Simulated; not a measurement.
# Ce2ThO6 (P-3m1): an atom of O hops into a vacancy, part 2 of 4

One O atom is taken out of a 2×1×1 supercell of Ce2ThO6 (P-3m1). How high is the barrier for its neighbour O7, 2.74 Å away, to move into the hole?

DFT PBE, scalar-relativistic, plane waves, PAW. Earlier steps stand in the parts before.

## Step 4: More of the same log: one O removed, atoms relaxed

Output, continued:

```text
SCF iter  10: F=—  HF=-59044.812621 eV  |F-HF|=—  |Δ(HF+E_count)|=   8.63e-5  Δρ=7.21e-4  dr2=2.06e-3  ethr=2.35e-6  ⟨swp⟩=1.2  Hψ=1720  notcnv=0  defer=174
SCF iter  11: F=—  HF=-59044.812635 eV  |F-HF|=—  |Δ(HF+E_count)|=   1.45e-5  Δρ=1.60e-4  dr2=7.07e-5  ethr=7.25e-8  ⟨swp⟩=12.8  Hψ=9373  notcnv=0
SCF iter  12: F=-59044.812615 eV  HF=-59044.812636 eV  |F-HF|=2.14e-5  |Δ(HF+E_count)|=   9.70e-7  Δρ=8.97e-5  dr2=2.59e-5  ethr=5.12e-8  ⟨swp⟩=5.0  Hψ=6003  notcnv=0
SCF 3 converged in 12 iterations: F = -59044.812615 eV  dr2 = 2.59e-5
relax step   3: F+E_penalty+E_count = -59044.81261462 eV  Δ(F+E_penalty+E_count) = -2.422e-1 eV  max|allowed force component| = 4.600e-1 eV/Å  Δτ_max = 0.0653 Å  (12 SCF iters, dr2 threshold 1.00e-4 eV, accepted)
[... 12 lines left out ...]
relax step   4: F+E_penalty+E_count = -59044.84486147 eV  Δ(F+E_penalty+E_count) = -3.225e-2 eV  max|allowed force component| = 1.839e-1 eV/Å  Δτ_max = 0.0315 Å  (10 SCF iters, dr2 threshold 2.28e-5 eV, accepted)
[... 16 lines left out ...]
relax step   5: F+E_penalty+E_count = -59044.85371753 eV  Δ(F+E_penalty+E_count) = -8.856e-3 eV  max|allowed force component| = 1.527e-1 eV/Å  Δτ_max = 0.0744 Å  (13 SCF iters, dr2 threshold 3.64e-6 eV, accepted)
[... 13 lines left out ...]
relax step   6: F+E_penalty+E_count = -59044.86130742 eV  Δ(F+E_penalty+E_count) = -7.590e-3 eV  max|allowed force component| = 6.968e-2 eV/Å  Δτ_max = 0.0286 Å  (11 SCF iters, dr2 threshold 3.73e-6 eV, accepted)
[... 13 lines left out ...]
relax step   7: F+E_penalty+E_count = -59044.86167070 eV  Δ(F+E_penalty+E_count) = -3.633e-4 eV  max|allowed force component| = 1.768e-2 eV/Å  Δτ_max = 0.0072 Å  (11 SCF iters, dr2 threshold 1.01e-6 eV, accepted)
iter 1 solved again at ethr=2.47e-10 eV; its pass at ethr=3.10e-3 eV (dr2=3.41e-7 eV) is discarded
SCF iter   1: F=—  HF=-59044.861647 eV  |F-HF|=—  |Δ(HF+E_count)|=         —  Δρ=1.13e-5  dr2=3.45e-7  ethr=2.47e-10  ⟨swp⟩=2.0  Hψ=4539  notcnv=0
preconditioner: auto → LDOS  [metal: Δε(μ)=0.019 eV  Ē_g=11.392 eV  σ=0.050 eV  W_gap=0.21  n_scr=64 (ndim 8)  ℏωp=26.3 eV  f_vac=0.035  D(μ)=38.91/eV (n_scr^D=628)  β→1.0]
SCF iter   2: F=—  HF=-59044.861671 eV  |F-HF|=—  |Δ(HF+E_count)|=   2.39e-5  Δρ=1.28e-5  dr2=3.16e-7  ethr=2.47e-10  ⟨swp⟩=3.0  Hψ=3045  notcnv=0
SCF iter   3: F=—  HF=-59044.861671 eV  |F-HF|=—  |Δ(HF+E_count)|=   5.26e-8  Δρ=1.66e-5  dr2=5.11e-7  ethr=2.29e-10  ⟨swp⟩=2.0  Hψ=2910  notcnv=0
SCF iter   4: F=-59044.861671 eV  HF=-59044.861671 eV  |F-HF|=6.87e-8  |Δ(HF+E_count)|=   5.70e-8  Δρ=5.60e-6  dr2=7.69e-8  ethr=7.25e-11  ⟨swp⟩=3.2  Hψ=5402  notcnv=0
SCF 8 converged in 4 iterations: F = -59044.861671 eV  dr2 = 7.69e-8
relax step   8: F+E_penalty+E_count = -59044.86167091 eV  Δ(F+E_penalty+E_count) = -2.131e-7 eV  max|allowed force component| = 1.776e-2 eV/Å  Δτ_max = 0.0000 Å  (4 SCF iters, accepted)
SCF converged after 4 iterations
Free energy (F): -59044.861671 eV
Harris-Foulkes:  -59044.861671 eV  (|F-HF|=6.87e-8)
Internal energy: -59044.813026 eV  (E = F + TS)
E sigma→0 (E₀):  -59044.837349 eV
Entropy (-TS):   -0.048645 eV (-2.861 meV/atom)
Fermi energy:    13.364508 eV
--- Per-component energies (eV) ---
  E_band       = 100.601036
  E_kinetic    = 3918.926952
  E_local      = -5822.685848  (includes V_loc(G=0)·N_el)
  E_nonlocal   = 627.069913
  E_hartree    = 2060.639756
  E_xc         = -2512.174512
  E_vxc        = -2419.534539  (∫ρ·V_xc dr)
  E_paw        = -47729.428302  (= ΣΔE_a)
  E_vpaw       = -324.483192  (= ΣTr[D̂ρ^β])
  E_aug_tail   = 0.026642  (compensation charges beyond the density's cutoff)
  E_ewald      = -9587.187629
  E_smearing   = -0.048645  (= −TS)
  E_closure    = 0.000000  (closes the sum)
  Σ components = -59044.861671   (vs F -59044.861671, Δ=0.00e0)
--- Forces (eV/Å), atoms counted from 1 ---
  atom   1  Ce    -0.00327876    -0.00189299    -0.00210728
  atom   2  Ce    -0.00148802    -0.00085911     0.00363253
  atom   3  O     -0.00692753    -0.00399961    -0.00130543
  atom   4  O      0.00199438     0.00115145     0.00522083
  atom   5  O      0.00051843     0.00029932    -0.01775784
  atom   6  O     -0.00001795    -0.00001037    -0.00278312
  atom   7  O      0.00223027     0.00128765     0.00394561
  atom   8  Th    -0.01143276    -0.00660071     0.00816848
  atom   9  Ce     0.00275040     0.00158795    -0.01647164
  atom  10  Ce     0.00196751     0.00113594     0.00872545
  atom  11  O      0.00090943     0.00052506     0.00149037
  atom  12  O     -0.01007606    -0.00581741    -0.00688953
  atom  13  O     -0.00481367    -0.00277917    -0.00832369
  atom  14  O      0.00032612     0.00018828     0.01041268
  atom  15  O      0.00588104     0.00339542    -0.00124946
  atom  16  O      0.00563299     0.00325221     0.00868845
  atom  17  Th     0.01581904     0.00913313     0.00662641
  max |Σ_I F_I| component: 2.28e-5 eV/Å
--- Stress (GPa, compression-positive) ---
        3.509141       0.645261       0.204574
        0.645261       2.764058       0.118111
        0.204573       0.118110       3.777740
  P = ⅓ Tr σ = 3.3503 GPa (33.503 kbar)
--- Band table (eV; the first three rows and the last of 18) ---
  k-point 0: bands = ["-25.5444", "-25.4473", "-21.3802", "-21.2915", "-21.2163", "-21.1568", "-7.8511", "-7.4221", "-7.2039", "-7.1195", "-7.0164", "-6.2528", "-5.8870", "-5.5487", "-5.3714", "-5.1988", "-4.9356", "-4.2214", "-4.1454", "-4.0245", "-3.8957", "-3.8914", "-3.8263", "-3.8080", "-3.7090", "-3.6388", "-3.3627", "-3.3577", "-3.2981", "-2.8546", "-2.1826", "-1.8143", "-1.6700", "-1.4901", "-0.6281", "6.8853", "7.0058", "7.0076", "7.1634", "7.7226", "7.7978", "7.8995", "8.0324", "8.0743", "8.1235", "8.3641", "8.5647", "8.6121", "8.7580", "8.8030", "9.1749", "9.3948", "9.5688", "9.5715", "9.6784", "9.7277", "9.7648", "9.8164", "9.8645", "9.9610", "9.9767", "10.0154", "10.0332", "10.1021", "10.1322", "10.1767", "10.3228", "10.3653", "13.2470", "13.3767", "13.4086", "13.4521", "13.4868", "13.4981", "13.5393", "13.5471", "13.5823", "13.5956", "13.6106", "13.6318", "13.6339", "13.6637", "13.7072", "13.7256", "13.7558", "13.7633", "13.7959", "13.8754", "13.8929", "13.9445", "13.9683", "13.9841", "14.0113", "14.0579", "14.1381", "14.2699", "15.3518", "15.6817", "16.1487", "16.2369", "16.4335", "16.5732", "16.5835", "16.6031", "16.7513"]
  k-point 1: bands = ["-25.5444", "-25.4473", "-21.3813", "-21.2904", "-21.2163", "-21.1568", "-7.7861", "-7.5238", "-7.3461", "-7.2552", "-6.4536", "-6.1930", "-6.0171", "-5.8376", "-5.3693", "-5.2115", "-4.9615", "-4.1907", "-4.0750", "-3.9214", "-3.9040", "-3.8185", "-3.8048", "-3.7916", "-3.6932", "-3.5475", "-3.3704", "-3.3617", "-3.2261", "-3.1200", "-2.5915", "-1.7570", "-1.4295", "-1.2790", "-0.7902", "7.0362", "7.0605", "7.1047", "7.5101", "7.5561", "7.6722", "7.7799", "7.9160", "7.9453", "8.0043", "8.0948", "8.1265", "9.0153", "9.1333", "9.1575", "9.1600", "9.2898", "9.4040", "9.5540", "9.6819", "9.7202", "9.8157", "9.8225", "9.8820", "9.9419", "9.9695", "9.9842", "10.0490", "10.0517", "10.1606", "10.1674", "10.2424", "10.3952", "13.2588", "13.3774", "13.4174", "13.4274", "13.4839", "13.4990", "13.5383", "13.5437", "13.5869", "13.6077", "13.6107", "13.6277", "13.6306", "13.6364", "13.7082", "13.7278", "13.7540", "13.7567", "13.7945", "13.8850", "13.8897", "13.9611", "13.9792", "13.9871", "14.0098", "14.0535", "14.1392", "14.2682", "15.5453", "15.7010", "16.2261", "16.2368", "16.4760", "16.5147", "16.5475", "16.6265", "16.6603"]
  k-point 2: bands = ["-25.5049", "-25.4435", "-21.3257", "-21.2590", "-21.2074", "-21.1459", "-7.5233", "-7.4315", "-7.3686", "-7.1160", "-6.8738", "-6.6349", "-6.5559", "-6.3685", "-6.2345", "-5.8943", "-5.5208", "-4.2117", "-4.0585", "-4.0149", "-3.9520", "-3.8774", "-3.7810", "-3.6127", "-3.5472", "-3.1720", "-2.7892", "-2.6917", "-2.4989", "-2.4441", "-2.1587", "-1.9629", "-1.5360", "-1.3976", "-1.2937", "7.4676", "7.5317", "7.5669", "7.7377", "7.9285", "8.0332", "8.1719", "8.2232", "8.3418", "8.3984", "8.4354", "8.5436", "8.7204", "8.8816", "8.9476", "9.0112", "9.0307", "9.1588", "9.1887", "9.3508", "9.5005", "9.5661", "9.6888", "9.7276", "9.7878", "9.9597", "10.0725", "10.1740", "10.2139", "10.3178", "10.3815", "10.5378", "10.6627", "13.3459", "13.4120", "13.4261", "13.4676", "13.4824", "13.5023", "13.5235", "13.5491", "13.5637", "13.5712", "13.5831", "13.6091", "13.6594", "13.6678", "13.6861", "13.6997", "13.7197", "13.7436", "13.7598", "13.8180", "13.8485", "13.8632", "13.9053", "13.9380", "13.9867", "14.0137", "14.1525", "14.2589", "15.4632", "15.7890", "15.8888", "16.1523", "16.4076", "16.4751", "16.5593", "16.6523", "16.6912"]
  k-point 17: bands = ["-25.4739", "-25.4304", "-21.2708", "-21.2455", "-21.1847", "-21.1281", "-7.5077", "-7.4408", "-7.4170", "-7.2406", "-7.0527", "-7.0352", "-6.8080", "-6.7790", "-6.2375", "-6.2122", "-5.8901", "-4.2602", "-4.2366", "-4.2107", "-4.1086", "-4.0572", "-3.8462", "-3.7866", "-3.0275", "-2.8336", "-2.7571", "-2.3471", "-2.0967", "-2.0607", "-1.8845", "-1.6389", "-1.6323", "-1.5517", "-1.3315", "7.6082", "7.6277", "8.0185", "8.0349", "8.1479", "8.2778", "8.2798", "8.3800", "8.4379", "8.4655", "8.5207", "8.5666", "8.7274", "8.7374", "8.9761", "9.0620", "9.3607", "9.3838", "9.4129", "9.6325", "9.6749", "9.7541", "9.7882", "9.8139", "9.9672", "10.0156", "10.0271", "10.1034", "10.1090", "10.1721", "10.4609", "10.4623", "10.5108", "13.3557", "13.3931", "13.4186", "13.4340", "13.4411", "13.4780", "13.5023", "13.5336", "13.5513", "13.5527", "13.5806", "13.6060", "13.6558", "13.6692", "13.6820", "13.7032", "13.7194", "13.7395", "13.7449", "13.7681", "13.8178", "13.8565", "13.8623", "13.9382", "13.9699", "14.0400", "14.1990", "14.2949", "15.4877", "15.7312", "15.8221", "15.9083", "15.9497", "16.4328", "16.4887", "16.5798", "16.6740"]
--- Relaxed structure (8 steps of the walk, 8 accepted, 0 SCFs on fresh bases) ---
  F+E_penalty+E_count = -59044.86167091 eV   max|allowed force component| = 1.776e-2 eV/Å
  atoms:
    - { symbol: Ce, position: [0.15620799878969818, 0.656207998789698, 0.6712988826486689] }
    - { symbol: Ce, position: [0.334882703967477, 0.33488270396747694, 0.323931675058073] }
    - { symbol: O, position: [-0.003981799680276504, -0.003981799680276505, 0.25840048800163595] }
    - { symbol: O, position: [0.16351819148992905, 0.663518191489929, 0.9200264708010522] }
    - { symbol: O, position: [0.3332928381868566, 0.3332928381868566, 0.0817383034225405] }
    - { symbol: O, position: [0.016516473413002483, 0.01651647341300249, 0.7427236435798124] }
    - { symbol: O, position: [0.1971018816065153, 0.6971018816065152, 0.43773770463154754] }
    - { symbol: Th, position: [-0.001591975539913873, -0.001591975539913873, 0.005189186879389591] }
    - { symbol: Ce, position: [0.6833953105797345, 0.6833953105797343, 0.6640082901799205] }
    - { symbol: Ce, position: [0.8252256915241536, 0.3252256915241537, 0.3379374074616924] }
    - { symbol: O, position: [0.5016744261580347, 0.001674426158034851, 0.24356748098265177] }
    - { symbol: O, position: [0.6689053039595122, 0.6689053039595122, 0.9095573756720442] }
    - { symbol: O, position: [0.8362678686502081, 0.336267868650208, 0.5841651718758535] }
    - { symbol: O, position: [0.831423653654404, 0.3314236536544039, 0.08384416152302121] }
    - { symbol: O, position: [0.4830169731223768, -0.01698302687762323, 0.7306972287035016] }
    - { symbol: O, position: [0.6414803429509234, 0.6414803429509234, 0.4282462790598888] }
    - { symbol: Th, position: [0.4993307838673639, -0.0006692161326359033, -0.004564121081293323] }
```

It took 100 s on 8 threads of Arm Neoverse V1, shared host; peak memory 1.5 GiB.

The steps of the relaxation:

```csv
step,energy from step 1 (eV/cell),largest force component (eV/Å)
1,0.0000,1.9511
2,-0.4585,1.4028
3,-0.7007,0.4600
4,-0.7329,0.1839
5,-0.7418,0.1527
6,-0.7494,0.0697
7,-0.7497,0.0177
8,-0.7497,0.0178
```

Step 1 is the start. Step 8 solves the same geometry again.

Largest move: O7, 0.28 Å.

## Step 5: Relaxing the second end

O7 now sits on the site that was empty.

The input, input.yaml:

```yaml
crystal:
  lattice:
    - [7.814767688, 0.0, 0.0]
    - [-1.953691922, 3.3838936712, 0.0]
    - [0.0, 0.0, 9.533352664]
  atoms:
    - { symbol: Ce, position: [0.1666666667, 0.6666666667, 0.6630024567] }
    - { symbol: Ce, position: [0.3333333333, 0.3333333333, 0.3369975433] }
    - { symbol: O, position: [0.0, 0.0, 0.2554499284] }
    - { symbol: O, position: [0.1666666667, 0.6666666667, 0.9131908394] }
    - { symbol: O, position: [0.3333333333, 0.3333333333, 0.0868091606] }
    - { symbol: O, position: [0.0, 0.0, 0.7445500716] }
    - { symbol: O, position: [0.3333333333, 0.3333333333, 0.5814943706] }
    - { symbol: Th, position: [0.0, 0.0, 0.0] }
    - { symbol: Ce, position: [0.6666666667, 0.6666666667, 0.6630024567] }
    - { symbol: Ce, position: [0.8333333333, 0.3333333333, 0.3369975433] }
    - { symbol: O, position: [0.5, 0.0, 0.2554499284] }
    - { symbol: O, position: [0.6666666667, 0.6666666667, 0.9131908394] }
    - { symbol: O, position: [0.8333333333, 0.3333333333, 0.5814943706] }
    - { symbol: O, position: [0.8333333333, 0.3333333333, 0.0868091606] }
    - { symbol: O, position: [0.5, 0.0, 0.7445500716] }
    - { symbol: O, position: [0.6666666667, 0.6666666667, 0.4185056294] }
    - { symbol: Th, position: [0.5, 0.0, 0.0] }
basis:
  ecutwfc: 420
  ecutrho_ratio: 4
kpoints:
  mp_grid: { grid: [4, 4, 2] }
hamiltonian:
  xc: pbe
scf:
  occupations: { method: gaussian, width: 0.05 }
output:
  forces: true
  stress: true
  eigenvalues: true
relax:
  f_tol: 0.03
  max_steps: 30
```

Launch:

```console
$ dft run input.yaml --threads 8 --pin off --max-ram 12288MiB --backend cpu --events-out ev --progress --plain --runs-dir out
```

Standard output (excerpt; [...] marks lines left out):

```text
Warning: output.stress: scf.convergence.dr2_threshold = 1e-7 eV (the SCF's general default) is looser than the 1.7e-9 eV advised for a printed stress (1e-10 eV for each atom of the cell: 17). What an SCF threshold leaves in a stress goes as its square root, and in the free energy as the [...]
Warning: RAYON_NUM_THREADS=8 ignored (pool sized by the plan → 8); use --threads N
band count auto-derived: 105 (N_el = 138.0; filled up to band 69; 86 by the electrons, moments and atoms)
[...]
[... 2 set-up lines as earlier in the session ...]
[...]
SCF iter   1: F=—  HF=-59044.189813 eV  |F-HF|=—  |Δ(HF+E_count)|=         —  Δρ=1.68e-2  dr2=1.41e0  ethr=1.77e-3  ⟨swp⟩=5.7  Hψ=7820  notcnv=0  defer=17
[...]
relax step   1: F+E_penalty+E_count = -59044.11194486 eV  Δ(F+E_penalty+E_count) = +0.000e0 eV  max|allowed force component| = 1.951e0 eV/Å  Δτ_max = 0.0000 Å  (12 SCF iters, dr2 threshold 2.25e-5 eV, accepted)
[...]
relax step   2: F+E_penalty+E_count = -59044.57043884 eV  Δ(F+E_penalty+E_count) = -4.585e-1 eV  max|allowed force component| = 1.404e0 eV/Å  Δτ_max = 0.1945 Å  (48 SCF iters, dr2 threshold 1.00e-4 eV, accepted)
[...]
SCF iter   2: F=—  HF=-59044.975330 eV  |F-HF|=—  |Δ(HF+E_count)|=   7.05e-2  Δρ=2.47e-2  dr2=2.19e0  ethr=7.96e-4  ⟨swp⟩=4.2  Hψ=4192  notcnv=0  defer=196
```

(Part 2 of 4 ends here.)
